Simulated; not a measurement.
This session for an equation of state with a fit of SrSbO3, space group Pm-3m with the DFT code, driven from Python holds a mistake.

Run as a notebook:

**Cell 1**
```python
from dataclasses import dataclass

import dft as az
import numpy as np
```

**Cell 2**
```python
@dataclass(frozen=True)
class RunConfig:
    xc: str = "pbesol"
    ecut: int = 420
    occupations: str = "methfessel_paxton"
    width_ev: float = 0.15
    scf_tol: float = 1e-10
    kmesh: tuple[int, ...] = (6, 6, 6)
```

**Cell 3**
```python
settings = RunConfig()
```

**Cell 4**
```python
vectors0 = np.array([
    [4.208672, 0.0, 0.0],
    [0.0, 4.208672, 0.0],
    [0.0, 0.0, 4.208672],
])
sites = [
    ("Sr", (0.0, 0.0, 0.0)),
    ("Sb", (0.5, 0.5, 0.5)),
    ("O", (0.5, 0.5, 0.0)),
    ("O", (0.5, 0.0, 0.5)),
    ("O", (0.0, 0.5, 0.5)),
]
```

**Cell 5**
```python
def crystal_on(cell):
    crystal = az.Crystal(lattice=az.Lattice.of(cell))
    for symbol, position in sites:
        crystal = crystal.atom(symbol, position)
    return crystal

# uniform scaling of the cell
volumes, energies = [], []
for scale in np.linspace(0.95, 1.07, 5):
    cell = vectors0 * scale ** (1 / 3)
    calc = (
        crystal_on(cell).calculation()
        .functional(settings.xc)
        .pseudopotentials("paw")
        .basis(settings.ecut)
        .occupations(settings.occupations, width=settings.width_ev)
        .scf(tolerance=settings.scf_tol)
        .kpoints(*settings.kmesh)
    )
    summary = calc.run(threads=1, pin="off").report
    volumes.append(abs(np.linalg.det(cell)) / len(sites))
    energies.append(summary["etot"] / len(sites))
    print(f"V = {volumes[-1]:8.4f} A^3/atom  F = {energies[-1]:.5f} eV/atom")
```
Output:
```text
Traceback (most recent call last):
  File "<cell 5>", line 22, in <module>
    energies.append(summary["etot"] / len(sites))
                    ~~~~~~~^^^^^^^^
KeyError: 'etot'
```

What is wrong, and how is it mended?

The fault: the report has no such key (the free energy stands under free_energy_ev). The change:

```diff
--- before
+++ after
@@
     volumes.append(abs(np.linalg.det(cell)) / len(sites))
-    energies.append(summary["etot"] / len(sites))
+    energies.append(summary["free_energy_ev"] / len(sites))
     print(f"V = {volumes[-1]:8.4f} A^3/atom  F = {energies[-1]:.5f} eV/atom")
```

Run as a notebook:

(earlier cells as before)

In [5]:
```python
def crystal_on(cell):
    crystal = az.Crystal(lattice=az.Lattice.of(cell))
    for symbol, position in sites:
        crystal = crystal.atom(symbol, position)
    return crystal

# uniform scaling of the cell
volumes, energies = [], []
for scale in np.linspace(0.95, 1.07, 5):
    cell = vectors0 * scale ** (1 / 3)
    calc = (
        crystal_on(cell).calculation()
        .functional(settings.xc)
        .pseudopotentials("paw")
        .basis(settings.ecut)
        .occupations(settings.occupations, width=settings.width_ev)
        .scf(tolerance=settings.scf_tol)
        .kpoints(*settings.kmesh)
    )
    summary = calc.run(threads=1, pin="off").report
    volumes.append(abs(np.linalg.det(cell)) / len(sites))
    energies.append(summary["free_energy_ev"] / len(sites))
    print(f"V = {volumes[-1]:8.4f} A^3/atom  F = {energies[-1]:.5f} eV/atom")
```
```text
V =  14.1641 A^3/atom  F = -2317.02171 eV/atom
V =  14.6114 A^3/atom  F = -2317.02534 eV/atom
V =  15.0587 A^3/atom  F = -2317.01734 eV/atom
V =  15.5060 A^3/atom  F = -2316.99964 eV/atom
V =  15.9532 A^3/atom  F = -2316.97376 eV/atom
```

In [6]:
```python
# third-order Birch-Murnaghan: a cubic in V^(-2/3)
x = np.array(volumes) ** (-2 / 3)
poly = np.polynomial.Polynomial.fit(x, energies, 3).convert()
roots = poly.deriv().roots()
x0 = min((r.real for r in roots if abs(r.imag) < 1e-9 and poly.deriv(2)(r.real) > 0), key=lambda r: abs(r - x.mean()))
v0 = x0 ** -1.5
b0 = 4 / 9 * poly.deriv(2)(x0) * v0 ** (-7 / 3) * 160.21766
b1 = 4 + 2 / 3 * x0 * poly.deriv(3)(x0) / poly.deriv(2)(x0)
print(f"V0 = {v0:.4f} A^3/atom, B0 = {b0:.1f} GPa, dB/dP = {b1:.2f}")
```
```text
V0 = 14.5157 A^3/atom, B0 = 139.8 GPa, dB/dP = 4.73
```

Caveats:
- Total energies depend on the potentials; only differences at equal settings carry meaning.
- The cell holds an odd number of electrons and is run without spin, so a magnetic state may lie lower.
- The mesh is modest for a metal, so energies can be off by several to tens of meV an atom and pressures by half a GPa or more; differences at equal mesh fare better.
- The structure comes from a database of computed cells and needn't be a stable or known phase.
- The whole script took 11 s on 1 thread of Arm Neoverse V2 (shared host), peak memory 0.41 GiB.
